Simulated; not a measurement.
# Au (Fm-3m): relaxations under a series of pressures from a Python script

How does Au (Fm-3m) give way under pressure? Wanted for Au (Fm-3m): relaxations under a series of pressures.

The COD entry's cell or inner coordinates are ideal or old and differ from later refinements, so a difference from it is no clean test against experiment.

All numbers are computed with an electronic-structure code, driven from Python. Level of theory: DFT PBE, plane waves, PAW.

**1. The structure**

Symmetry: Fm-3m, No. 225, cubic system. Conventional cell: a = 4.070 Å, b = 4.070 Å, c = 4.070 Å, α = 90.00°, β = 90.00°, γ = 90.00°. Au (site symmetry m-3m) has 12 Au at 2.88 Å as nearest neighbours.

The script holds or builds the structure itself.

**2. Script**

Input file run_compress.py:

```python
import dft as az
import numpy as np
import pandas as pd
from pymatgen.core import Lattice, Structure
from pymatgen.io.ase import AseAtomsAdaptor

def edges_and_angles(cell):
    cell = np.asarray(cell)
    a, b, c = np.linalg.norm(cell, axis=1)
    cosines = cell[1] @ cell[2] / (b * c), cell[0] @ cell[2] / (a * c), cell[0] @ cell[1] / (a * b)
    return (a, b, c, *np.degrees(np.arccos(cosines)))


def main() -> None:
    pmg_structure = Structure(
        Lattice([(0.0, 2.035, 2.035), (2.035, 0.0, 2.035), (2.035, 2.035, 0.0)]),
        ["Au"],
        [
            (0.0, 0.0, 0.0),
        ],
    )
    crystal = az.Crystal.from_ase(AseAtomsAdaptor.get_atoms(pmg_structure))

    setup = (
        crystal.calculation()
        .occupations("fermi_dirac", width=100 * az.meV)
        .pseudopotentials("paw")
        .basis(510)
        .kpoints(mesh=(10, 10, 10))
        .functional(az.Functional.PBE)
    )

    rows = []
    for pressure in [0, 10, 20, 30, 40]:
        outcome = setup.relax(cell=True, pressure=pressure).run(threads=1, backend="cpu")
        cell = outcome.lattice.cell_ang
        n_atoms = len(outcome.lattice.sites)
        volume = abs(np.linalg.det(cell)) / n_atoms
        enthalpy = outcome.report["free_energy_ev"] / n_atoms + pressure * volume / 160.21766
        rows.append((pressure, volume, enthalpy, *edges_and_angles(cell)))
        print(f"{pressure} GPa done: {volume:.4f} A^3/atom")

    table = pd.DataFrame(rows, columns=["P_GPa", "V_A3_atom", "H_eV_atom", "a", "b", "c", "alpha", "beta", "gamma"])
    print(table.round(4).to_string(index=False))
    p, v = np.array([row[0] for row in rows], float), np.array([row[1] for row in rows])
    print("mean bulk modulus between rows (GPa):", np.round(-np.diff(p) / np.diff(np.log(v)), 1))


if __name__ == "__main__":
    main()
```

**3. What the engine is handed**

The package turns the script's settings into the engine's input (first run):

```yaml
crystal:
  lattice:
    - [0.0, 2.035, 2.035]
    - [2.035, 0.0, 2.035]
    - [2.035, 2.035, 0.0]
  atoms:
    - { symbol: Au, position: [0.0, 0.0, 0.0] }
basis:
  ecutwfc: 510.0
kpoints:
  mp_grid:
    grid: [10, 10, 10]
hamiltonian:
  xc: pbe
  pseudopotentials:
    kind: paw
scf:
  occupations:
    method: fermi_dirac
    width: 0.1
relax:
  cell:
    p_target: 0.0
```

**4. Launch**

Run with:

```console
> python run_compress.py
```

**Question.** How far does the cell shrink over this series of pressures, and what bulk modulus does the first step imply?

As calculated:

| quantity | value |
| --- | --- |
| bulk modulus between neighbouring pressures | 164.8 to 318.5 GPa |
| runs compared | 5 |
| range of energy | 296.99 meV/atom |

The crystal stiffens as it is compressed. The volume falls from 18.02 Å³ an atom at 0 GPa to 15.13 at 40 GPa, by 16.1 %. Between 0 and 10 GPa, -V dP/dV is about 165 GPa, a mean over that step. Against the measured lattice constant a of Au, 4.078 Å (298 K; quoted in “Mechanisms for carbon adsorption on Au(110)-(2*1): A work function analysis”, 2018, arxiv:1805.06931), the calculated 4.162 Å is off by +2.1 %. That is the cell relaxed with PBE, without thermal expansion or zero-point motion. In run 1, over 2 moves the cell grew by 6.9 % in volume, and the space group stayed Fm-3m. In run 5, over 3 moves the cell shrank by 10.2 % in volume under the 40 GPa asked, and the space group stayed Fm-3m. At a fixed pressure a relaxation lowers the enthalpy F + PV, while F alone can rise. For a metal this k-point mesh is coarse: on a finer one energies can move by several to tens of meV an atom and pressures by half a GPa or more, differences at one mesh by less. Edges and angles that the script prints are those of the cell as typed, here a primitive one. Of the deposited cell: the entry's cell lengths or inner coordinates differ somewhat from later room-temperature determinations. Spin-orbit coupling, which matters for elements this heavy, is left out. Symmetry holds the cell in this phase, so another phase that may be stable under pressure is not reached.

**Sources of the measured values.**

“Mechanisms for carbon adsorption on Au(110)-(2*1): A work function analysis”, 2018, arxiv:1805.06931 quotes, for a bulk crystal of Au at 298 K: lattice constant a 4.078 Å.

Run times: 6 timed runs behind this took 3.3 to 23 s of wall time each (median 4.6 s), on one thread of Arm Neoverse V1. The hosts were shared, so the times are rough. The program was a development build.
